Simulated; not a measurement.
# AlC5: from a guess to a relaxed structure, part 3 of 4

Aim: relax a trial structure of AlC5 and see where it ends.

DFT PBE, scalar-relativistic, plane waves, PAW. The steps go on from the part before.

### 6 Final relaxation

The end of the coarse run is made exact in the group found at a tolerance of 0.06 Å and reduced to its primitive cell.

Contents of input.yaml:

```yaml
crystal:
  lattice:
    - [3.8283544318, 0.0, 0.0]
    - [-1.9141772159, 3.3154521927, 0.0]
    - [0.0, 0.0, 3.7573730523]
  atoms:
    - { symbol: Al, position: [0.0, 0.0, 0.5] }
    - { symbol: C, position: [0.0, 0.6152609806, 0.0] }
    - { symbol: C, position: [0.6152609806, 0.0, 0.0] }
    - { symbol: C, position: [0.3847390194, 0.3847390194, 0.0] }
    - { symbol: C, position: [0.6666666667, 0.3333333333, 0.5] }
    - { symbol: C, position: [0.3333333333, 0.6666666667, 0.5] }
basis:
  ecutwfc: 420
kpoints:
  mp_grid: { grid: [12, 12, 10] }
hamiltonian:
  xc: pbe
scf:
  occupations: { method: gaussian, width: 0.1 }
output:
  forces: true
  stress: true
  eigenvalues: true
  write_density: true
  write_potential: true
  elf: true
  volumetric_format: npy
relax:
  adjacent_minimum: "off"
  f_tol: 0.01
  max_steps: 80
  cell: { stress_tol: 0.05 }
```

Started as:

```
$ dft run input.yaml --threads 1 --pin off --max-ram 2560MiB --backend cpu --events-out ev --progress --plain --runs-dir out
```

Standard output:

```text
Warning: RAYON_NUM_THREADS=1 ignored (pool sized by the plan → 1); use --threads N
Engine: dft, aarch64-unknown-linux-gnu
Pseudopotentials: kind: paw
Pseudopotential: Al, paw, valence charge 3, recommended cutoff 420 eV (normal), Al.paw
Pseudopotential: C, paw, valence charge 4, recommended cutoff 420 eV (normal), C.paw
Functional definition: PBE
  parameter kappa = 0.804
  parameter beta = 0.06672455060314922
  exchange = pbe_x(kappa = kappa, mu = beta*pi^2/3)
  correlation = pbe_c(beta = beta)
Crystal: 6 atoms, lattice volume = 47.691 Å³
Basis set: ecut = 420 eV, 901 PW (Γ), exchange–correlation on 54×54×54 points (8 copies of the dense FFT grid, shifted against one another)
Bands: 18, of which v1, the nominal top of the filled ones, is band 12 counted from 1 (11 counted from 0)
Symmetry: 12 space group operations
Space group: P-62m (ITA 189), of the structure as read, at distance tolerance 3.6e-5 Å
k-points: 114 of 1440 (time reversal used)
Non-local potential: Al, projectors of the file, l = 0: 2, l = 1: 2, l = 2: 1
Non-local potential: C, projectors of the file, l = 0: 2, l = 1: 2, l = 2: 1
PAW form: soft (Blöchl's): semilocal exchange-correlation on the pseudo side does not see the compensation charge
PAW one-centre angular grid: Al, 110 points (default); XC on 64 Gauss nodes
PAW one-centre angular grid: C, 110 points (default); XC on 64 Gauss nodes
Initial density: superposition of atomic densities (neutral atoms: chi_scale 0, normalization atom), corrected by the library's trained network
Initial wavefunctions: pseudopotential atomic-orbital guess
Functional: x = pbe(κ = 0.804, μ = 0.2195149727645171), c = pbe(β = 0.06672455060314922)
SCF iter   1: F=—  HF=-1772.073238 eV  |F-HF|=—  |Δ(HF+E_count)|=         —  Δρ=8.59e-3  dr2=2.60e-2  ethr=1.77e-3  ⟨swp⟩=5.6  Hψ=10440  notcnv=0
preconditioner: auto → none  [metal: Δε(μ)=0.007 eV  Ē_g=9.450 eV  σ=0.100 eV  W_gap=0.04  n_scr=8 (ndim 8)  ℏωp=25.8 eV  f_vac=0.000  D(μ)=3.18/eV (n_scr^D=28)  sad-step TF]
SCF iter   2: F=—  HF=-1772.070826 eV  |F-HF|=—  |Δ(HF+E_count)|=   2.41e-3  Δρ=4.94e-3  dr2=9.90e-3  ethr=1.13e-4  ⟨swp⟩=1.0  Hψ=2964  notcnv=0
SCF iter   3: F=—  HF=-1772.069461 eV  |F-HF|=—  |Δ(HF+E_count)|=   1.37e-3  Δρ=3.21e-4  dr2=1.68e-5  ethr=4.30e-5  ⟨swp⟩=2.4  Hψ=2878  notcnv=0
SCF iter   4: F=—  HF=-1772.069436 eV  |F-HF|=—  |Δ(HF+E_count)|=   2.51e-5  Δρ=9.44e-5  dr2=1.67e-6  ethr=7.29e-8  ⟨swp⟩=2.0  Hψ=3186  notcnv=0
iter 5 did not close the SCF: its close was put off for the readings that it lacked (scf_convergence_deferred on its scf_iter line)
SCF iter   5: F=-1772.069436 eV  HF=-1772.069436 eV  |F-HF|=1.90e-8  |Δ(HF+E_count)|=   4.81e-7  Δρ=9.81e-6  dr2=4.13e-8  ethr=7.26e-9  ⟨swp⟩=2.7  Hψ=3292  notcnv=0
SCF iter   6: F=-1772.069436 eV  HF=-1772.069436 eV  |F-HF|=4.73e-9  |Δ(HF+E_count)|=   2.95e-9  Δρ=3.37e-6  dr2=6.87e-9  ethr=1.79e-10  ⟨swp⟩=7.7  Hψ=12258  notcnv=0
SCF 1 converged in 6 iterations: F = -1772.069436 eV  dr2 = 6.87e-9
relax step   1: F+E_penalty+E_count = -1772.06943619 eV  Δ(F+E_penalty+E_count) = +0.000e0 eV  max|allowed force component| = 8.474e-2 eV/Å  Δτ_max = 0.0000 Å  P = +0.950 GPa  Ω = 47.691 Å³  (6 SCF iters, dr2 threshold 1.00e-7 eV, accepted)
[... from here on, the SCF cycles and remarks between the steps are left out, and one step in 2 is shown ...]
relax step   2: F+E_penalty+E_count = -1772.08729704 eV  Δ(F+E_penalty+E_count) = -1.786e-2 eV  max|allowed force component| = 1.470e-1 eV/Å  Δτ_max = 0.0021 Å  P = +0.346 GPa  Ω = 47.953 Å³  energy of the carried Pulay correction = -7.462e-4 eV  (6 SCF iters, dr2 threshold 6.00e-7 eV, accepted)
relax step   4: F+E_penalty+E_count = -1772.13618241 eV  Δ(F+E_penalty+E_count) = -2.745e-2 eV  max|allowed force component| = 2.920e-1 eV/Å  Δτ_max = 0.0100 Å  P = -0.311 GPa  Ω = 48.364 Å³  energy of the carried Pulay correction = -1.907e-3 eV  (6 SCF iters, dr2 threshold 6.00e-7 eV, accepted)
relax step   6: F+E_penalty+E_count = -1772.73219251 eV  Δ(F+E_penalty+E_count) = -4.276e-1 eV  max|allowed force component| = 1.620e0 eV/Å  Δτ_max = 0.0710 Å  P = -0.583 GPa  Ω = 49.584 Å³  energy of the carried Pulay correction = -5.299e-3 eV  (6 SCF iters, dr2 threshold 6.00e-7 eV, accepted)
relax step   8: F+E_penalty+E_count = -1773.92302520 eV  Δ(F+E_penalty+E_count) = -6.467e-1 eV  max|allowed force component| = 6.537e-1 eV/Å  Δτ_max = 0.1492 Å  P = +2.589 GPa  Ω = 50.127 Å³  energy of the carried Pulay correction = -6.780e-3 eV  (6 SCF iters, dr2 threshold 6.00e-7 eV, accepted)
relax step  10: F+E_penalty+E_count = -1774.11577986 eV  Δ(F+E_penalty+E_count) = -6.913e-2 eV  max|allowed force component| = 2.281e-1 eV/Å  Δτ_max = 0.0118 Å  P = +3.610 GPa  Ω = 51.479 Å³  energy of the carried Pulay correction = -1.040e-2 eV  (6 SCF iters, dr2 threshold 6.00e-7 eV, accepted)
relax step  12: F+E_penalty+E_count = -1774.20203757 eV  Δ(F+E_penalty+E_count) = -3.022e-2 eV  max|allowed force component| = 4.216e-2 eV/Å  Δτ_max = 0.0042 Å  P = +1.041 GPa  Ω = 53.222 Å³  energy of the carried Pulay correction = -1.493e-2 eV  (6 SCF iters, dr2 threshold 6.00e-7 eV, accepted)
relax step  14: F+E_penalty+E_count = -1774.20571913 eV  Δ(F+E_penalty+E_count) = -5.867e-4 eV  max|allowed force component| = 1.887e-2 eV/Å  Δτ_max = 0.0014 Å  P = +0.156 GPa  Ω = 53.291 Å³  energy of the carried Pulay correction = -1.510e-2 eV  (6 SCF iters, dr2 threshold 4.85e-7 eV, accepted)
relax step  16: F+E_penalty+E_count = -1774.90337561 eV  Δ(F+E_penalty+E_count) = -6.977e-1 eV  max|allowed force component| = 2.138e-4 eV/Å  Δτ_max = 0.0000 Å  P = +6.836 GPa  Ω = 53.367 Å³  stress off target by 2.13e1 GPa  SCF on the basis re-selected at this cell (its energy is not comparable with the rows above)  (7 SCF iters)
relax step  18: F+E_penalty+E_count = -1775.32393129 eV  Δ(F+E_penalty+E_count) = -1.818e-1 eV  max|allowed force component| = 1.749e-2 eV/Å  Δτ_max = 0.0000 Å  P = +5.265 GPa  Ω = 55.964 Å³  energy of the carried Pulay correction = -8.742e-3 eV  (6 SCF iters, dr2 threshold 6.00e-7 eV, accepted)
relax step  20: F+E_penalty+E_count = -1775.50141510 eV  Δ(F+E_penalty+E_count) = -6.291e-2 eV  max|allowed force component| = 3.881e-3 eV/Å  Δτ_max = 0.0005 Å  P = +1.114 GPa  Ω = 59.785 Å³  energy of the carried Pulay correction = -2.038e-2 eV  (6 SCF iters, dr2 threshold 6.00e-7 eV, accepted)
relax step  22: F+E_penalty+E_count = -1775.52124571 eV  Δ(F+E_penalty+E_count) = +3.591e-4 eV  max|allowed force component| = 7.799e-5 eV/Å  Δτ_max = 0.0000 Å  P = -0.053 GPa  Ω = 61.805 Å³  energy of the carried Pulay correction = -2.635e-2 eV  (6 SCF iters, dr2 threshold 6.00e-7 eV, accepted)
relax step  24: F+E_penalty+E_count = -1775.64252621 eV  Δ(F+E_penalty+E_count) = -1.213e-1 eV  max|allowed force component| = 1.275e-7 eV/Å  Δτ_max = 0.0000 Å  P = +1.639 GPa  Ω = 61.813 Å³  stress off target by 4.15e0 GPa  SCF on the basis re-selected at this cell (its energy is not comparable with the rows above)  (7 SCF iters)
relax step  26: F+E_penalty+E_count = -1775.70087423 eV  Δ(F+E_penalty+E_count) = -2.223e-2 eV  max|allowed force component| = 5.677e-5 eV/Å  Δτ_max = 0.0000 Å  P = +0.721 GPa  Ω = 65.306 Å³  energy of the carried Pulay correction = -1.088e-2 eV  (6 SCF iters, dr2 threshold 6.00e-7 eV, accepted)
relax step  28: F+E_penalty+E_count = -1775.70548166 eV  Δ(F+E_penalty+E_count) = +2.199e-3 eV  max|allowed force component| = 2.254e-5 eV/Å  Δτ_max = 0.0000 Å  P = +0.043 GPa  Ω = 68.090 Å³  energy of the carried Pulay correction = -2.325e-2 eV  (6 SCF iters, dr2 threshold 6.00e-7 eV, accepted)
relax step  30: F+E_penalty+E_count = -1775.74747587 eV  Δ(F+E_penalty+E_count) = -4.285e-2 eV  max|allowed force component| = 4.798e-6 eV/Å  Δτ_max = 0.0000 Å  P = +0.231 GPa  Ω = 68.266 Å³  stress off target by 1.14e0 GPa  SCF on the basis re-selected at this cell (its energy is not comparable with the rows above)  (6 SCF iters)
relax step  32: F+E_penalty+E_count = -1775.75066622 eV  Δ(F+E_penalty+E_count) = +1.694e-3 eV  max|allowed force component| = 6.043e-5 eV/Å  Δτ_max = 0.0000 Å  P = +0.115 GPa  Ω = 71.656 Å³  energy of the carried Pulay correction = -1.038e-2 eV  (6 SCF iters, dr2 threshold 6.00e-7 eV, accepted)
relax step  34: F+E_penalty+E_count = -1775.74868594 eV  Δ(F+E_penalty+E_count) = +5.785e-4 eV  max|allowed force component| = 7.596e-6 eV/Å  Δτ_max = 0.0000 Å  P = -0.013 GPa  Ω = 72.273 Å³  energy of the carried Pulay correction = -1.263e-2 eV  (6 SCF iters, accepted)
relax step  36: F+E_penalty+E_count = -1775.76558214 eV  Δ(F+E_penalty+E_count) = +9.776e-4 eV  max|allowed force component| = 3.949e-5 eV/Å  Δτ_max = 0.0000 Å  P = +0.101 GPa  Ω = 73.997 Å³  energy of the carried Pulay correction = -4.617e-3 eV  (4 SCF iters, dr2 threshold 4.95e-7 eV, accepted)
relax step  38: F+E_penalty+E_count = -1775.76227002 eV  Δ(F+E_penalty+E_count) = -2.246e-4 eV  max|allowed force component| = 4.657e-6 eV/Å  Δτ_max = 0.0000 Å  P = -0.007 GPa  Ω = 75.336 Å³  energy of the carried Pulay correction = -8.709e-3 eV  (3 SCF iters, dr2 threshold 2.56e-8 eV, accepted)
relax step  40: F+E_penalty+E_count = -1775.77284522 eV  Δ(F+E_penalty+E_count) = -1.031e-2 eV  max|allowed force component| = 1.186e-6 eV/Å  Δτ_max = 0.0000 Å  P = +0.030 GPa  Ω = 75.255 Å³  stress off target by 2.15e-1 GPa  SCF on the basis re-selected at this cell (its energy is not comparable with the rows above)  (4 SCF iters)
relax step  42: F+E_penalty+E_count = -1775.76982914 eV  Δ(F+E_penalty+E_count) = +1.080e-3 eV  max|allowed force component| = 1.453e-5 eV/Å  Δτ_max = 0.0000 Å  P = +0.005 GPa  Ω = 76.932 Å³  energy of the carried Pulay correction = -4.154e-3 eV  (5 SCF iters, dr2 threshold 7.60e-9 eV, accepted)
relax step  44: F+E_penalty+E_count = -1775.77316037 eV  Δ(F+E_penalty+E_count) = +1.283e-3 eV  max|allowed force component| = 2.987e-6 eV/Å  Δτ_max = 0.0000 Å  P = +0.009 GPa  Ω = 77.577 Å³  energy of the carried Pulay correction = -1.486e-3 eV  (5 SCF iters, dr2 threshold 1.97e-8 eV, accepted)
relax step  46: F+E_penalty+E_count = -1775.77475050 eV  Δ(F+E_penalty+E_count) = -1.836e-3 eV  max|allowed force component| = 2.858e-6 eV/Å  Δτ_max = 0.0000 Å  P = +0.006 GPa  Ω = 77.682 Å³  stress off target by 3.64e-2 GPa  SCF on the basis re-selected at this cell (its energy is not comparable with the rows above)  (4 SCF iters)
[... 1 line left out ...]
SCF converged after 4 iterations
Free energy (F): -1775.774751 eV
Harris-Foulkes:  -1775.774751 eV  (|F-HF|=6.82e-13)
Internal energy: -1775.762734 eV  (E = F + TS)
E sigma→0 (E₀):  -1775.768742 eV
Entropy (-TS):   -0.012017 eV (-2.003 meV/atom)
Fermi energy:    4.642643 eV
--- Per-component energies (eV) ---
  E_band       = -62.556699
  E_kinetic    = 443.165537
  E_local      = -878.243065  (includes V_loc(G=0)·N_el)
  E_nonlocal   = 148.089762
  E_hartree    = 286.192759
  E_xc         = -273.127825
  E_vxc        = -317.274955  (∫ρ·V_xc dr)
  E_paw        = -958.777258  (= ΣΔE_a)
  E_vpaw       = -30.679592  (= ΣTr[D̂ρ^β])
  E_aug_tail   = 0.000017  (compensation charges beyond the density's cutoff)
  E_ewald      = -543.062661
  E_smearing   = -0.012017  (= −TS)
  E_closure    = 0.000000  (closes the sum)
  Σ components = -1775.774751   (vs F -1775.774751, Δ=0.00e0)
--- Forces (eV/Å), atoms counted from 1 ---
  atom   1  Al    -0.00000000    -0.00000000    -0.00000000
  atom   2  C      0.00000143    -0.00000247     0.00000000
  atom   3  C     -0.00000286    -0.00000000    -0.00000000
  atom   4  C      0.00000143     0.00000247     0.00000000
  atom   5  C      0.00000000     0.00000000     0.00000000
  atom   6  C      0.00000000    -0.00000000    -0.00000000
  max |Σ_I F_I| component: 1.18e-15 eV/Å
--- Stress (GPa, compression-positive) ---
       -0.008768       0.000000       0.000000
        0.000000      -0.008768       0.000000
        0.000000       0.000000       0.036405
  P = ⅓ Tr σ = 0.0063 GPa (0.063 kbar)
--- Band table (eV; the first three rows and the last of 114) ---
  k-point 0: bands = ["-13.2075", "-11.7586", "-5.6542", "-1.8066", "-0.5615", "-0.5615", "-0.5592", "0.1452", "0.1452", "1.5318", "2.2650", "2.2650", "3.9314", "3.9314", "7.1376", "7.9752", "8.6043", "8.6043"]
  k-point 1: bands = ["-13.2074", "-11.7588", "-5.6542", "-1.7874", "-0.5879", "-0.5616", "-0.5616", "0.1452", "0.1452", "1.5318", "2.2649", "2.2649", "3.9314", "3.9314", "7.2032", "7.9748", "8.6038", "8.6038"]
  k-point 2: bands = ["-13.2070", "-11.7595", "-5.6543", "-1.7331", "-0.6672", "-0.5617", "-0.5617", "0.1450", "0.1450", "1.5317", "2.2649", "2.2649", "3.9313", "3.9313", "7.3906", "7.9755", "8.6046", "8.6046"]
  k-point 113: bands = ["-10.0870", "-10.0870", "-7.9232", "-7.9232", "-5.0654", "-4.6255", "2.3357", "2.3357", "2.9835", "2.9835", "3.3719", "3.3719", "5.9725", "5.9725", "6.7731", "7.5083", "9.8216", "10.3449"]
--- Relaxed structure (39 steps of the walk, 39 accepted, 7 SCFs on fresh bases) ---
  F+E_penalty+E_count = -1775.77475050 eV   max|allowed force component| = 2.858e-6 eV/Å   (the final SCF, on the basis selected at the relaxed cell)
  cell:  # Å, volume = 77.6825 Å³
    - [3.36208628832902, 3.329309661292147e-33, 0.0]
    - [-1.68104314416451, 2.911652135408264, 0.0]
    - [0.0, 0.0, 7.935509822072429]
  atoms:
    - { symbol: Al, position: [-3.0304410447031317e-18, 7.845376309808256e-21, 0.5] }
    - { symbol: C, position: [0.0, 0.5000000466865843, 0.0] }
    - { symbol: C, position: [0.5000000466865843, 7.845376309726772e-21, 0.0] }
    - { symbol: C, position: [0.49999995331341573, 0.4999999533134156, 0.0] }
    - { symbol: C, position: [0.6666666666666667, 0.3333333333333333, 0.5] }
    - { symbol: C, position: [0.33333333333333337, 0.6666666666666669, 0.5] }
```

Run time: 12 min. Hardware: 1 thread of Arm Neoverse V1, shared host; peak memory 0.47 GiB.

Relaxation path:

```csv
step,E - E(step 1) (eV/cell),largest force component (eV/Å),pressure (GPa),volume (Å³)
1,0.0000,0.0847,0.95,47.69
2,-0.0179,0.1470,0.35,47.95
3,-0.0393,0.2202,-0.01,48.16
4,-0.0667,0.2920,-0.31,48.36
5,-0.2351,0.9282,-0.75,49.05
6,-0.6628,1.6197,-0.58,49.58
7,-1.2069,1.6224,0.47,49.90
8,-1.8536,0.6537,2.59,50.13
9,-1.9772,0.3300,-1.32,51.85
10,-2.0463,0.2281,3.61,51.48
11,-2.1024,0.0955,-1.27,53.19
12,-2.1326,0.0422,1.04,53.22
13,-2.1357,0.0013,-0.07,53.44
14,-2.1363,0.0189,0.16,53.29
15,-2.1362,0.0002,0.01,53.37
16,-2.8339,0.0002,6.84,53.37
17,-3.0727,0.0165,7.43,54.25
18,-3.2545,0.0175,5.26,55.96
19,-3.3691,0.0108,3.08,57.84
20,-3.4320,0.0039,1.11,59.79
21,-3.4522,0.0004,0.19,61.50
22,-3.4518,0.0001,-0.05,61.81
23,-3.4518,0.0000,0.01,61.81
24,-3.5731,0.0000,1.64,61.81
25,-3.6092,0.0000,1.00,63.63
26,-3.6314,0.0001,0.72,65.31
27,-3.6382,0.0000,0.19,67.06
28,-3.6360,0.0000,0.04,68.09
29,-3.6352,0.0000,0.00,68.27
30,-3.6780,0.0000,0.23,68.27
31,-3.6829,0.0001,0.16,69.95
32,-3.6812,0.0001,0.12,71.66
33,-3.6798,0.0000,-0.01,72.11
34,-3.6792,0.0000,-0.01,72.27
35,-3.6971,0.0000,0.07,72.27
36,-3.6961,0.0000,0.10,74.00
37,-3.6926,0.0000,0.06,75.39
38,-3.6928,0.0000,-0.01,75.34
39,-3.6931,0.0000,0.00,75.26
40,-3.7034,0.0000,0.03,75.26
41,-3.7015,0.0000,0.03,76.49
42,-3.7004,0.0000,0.00,76.93
43,-3.7050,0.0000,0.02,76.93
44,-3.7037,0.0000,0.01,77.58
45,-3.7035,0.0000,0.00,77.68
46,-3.7053,0.0000,0.01,77.68
```

Step 1 is the start. Steps 16, 24, 30, 35, 40, 43, 46 each repeat the geometry before them on a plane-wave basis chosen anew, so the energy can jump there without any move. The walk judges its steps with a correction for the finite basis (Pulay term) that this column leaves out, so accepted steps can climb here and lower ones be refused.

|  | before | after | change |
| --- | --- | --- | --- |
| a (Å) | 3.828 | 3.362 | -12.2 % |
| b (Å) | 3.828 | 3.362 | -12.2 % |
| c (Å) | 3.757 | 7.936 | +111.2 % |
| volume (Å³/atom) | 7.95 | 12.95 | +62.9 % |
| shortest distance (Å) | 2.061 | 1.681 | -18.4 % |
| space group (0.01 Å) | P-62m | P6/mmm | changed |

The end holds layers, chains or molecules that no bond joins, and this functional has no dispersion term, so the space between them comes out too large.

Density in a lattice plane of the grid's cell (edges 3.36 and 3.36 Å, at 0.500 of the third edge), which holds Al and C.

Ten even steps from '0' (0.06 e/Å³) to '9' (1.63 e/Å³):
```
000011233344443322110000
000122344555554332110000
001223456777665432110000
112345678898765432111001
223456899999865432211111
233468999999864322222222
334579999998653333333333
334689999987543334444433
345678999865433456666543
344678887654445678887644
334566665433456899987654
333444443334578999998643
333333333335689999997543
222222222346899999986433
211111223456899999865432
110011123456789887654321
000001123456677765432210
000001123345555544322100
000001122334444333211000
000001222333333322210000
```
Columns run along the first of these edges and rows up along the second, over one cell in 24 and 20 even steps from the bottom left corner. Atoms in the plane (fractional): Al at (1.00, 0.00), C at (0.67, 0.33), C at (0.33, 0.67).

ELF in the same plane.

Values, 12 rows by 12 columns:
```
0.04 0.07 0.38 0.62 0.63 0.60 0.61 0.63 0.61 0.37 0.03 0.02
0.08 0.38 0.71 0.78 0.69 0.60 0.70 0.79 0.71 0.38 0.07 0.03
0.40 0.62 0.78 0.66 0.33 0.32 0.67 0.78 0.62 0.44 0.38 0.37
0.48 0.63 0.69 0.33 0.07 0.31 0.67 0.63 0.52 0.62 0.71 0.61
0.46 0.60 0.60 0.32 0.31 0.59 0.60 0.47 0.63 0.78 0.79 0.63
0.44 0.61 0.70 0.67 0.67 0.60 0.49 0.60 0.67 0.67 0.70 0.61
0.46 0.63 0.79 0.78 0.63 0.47 0.60 0.59 0.31 0.32 0.60 0.60
0.48 0.61 0.71 0.62 0.52 0.63 0.67 0.31 0.07 0.33 0.69 0.63
0.40 0.37 0.38 0.44 0.62 0.78 0.67 0.32 0.33 0.66 0.78 0.62
0.08 0.03 0.07 0.38 0.71 0.79 0.70 0.60 0.69 0.78 0.71 0.38
0.04 0.02 0.03 0.37 0.61 0.63 0.61 0.60 0.63 0.62 0.38 0.07
0.07 0.04 0.08 0.40 0.48 0.46 0.44 0.46 0.48 0.40 0.08 0.04
```
Columns run along the first of these edges and rows up along the second, over one cell in 12 and 12 even steps from the bottom left corner. Atoms in the plane (fractional): Al at (1.00, 0.00), C at (0.67, 0.33), C at (0.33, 0.67).

Both are smooth fields of the valence electrons: close to the nuclei they are not physical.

Maxima of ELF outside the ion cores: 0.86 beside C, off the lines to its neighbours, 0.8 Å from C; 0.80 on the C–Al line, 0.7 Å from C; 0.79 on the C–C line, 0.8 Å from C.

(Continued in part 4 of 4.)
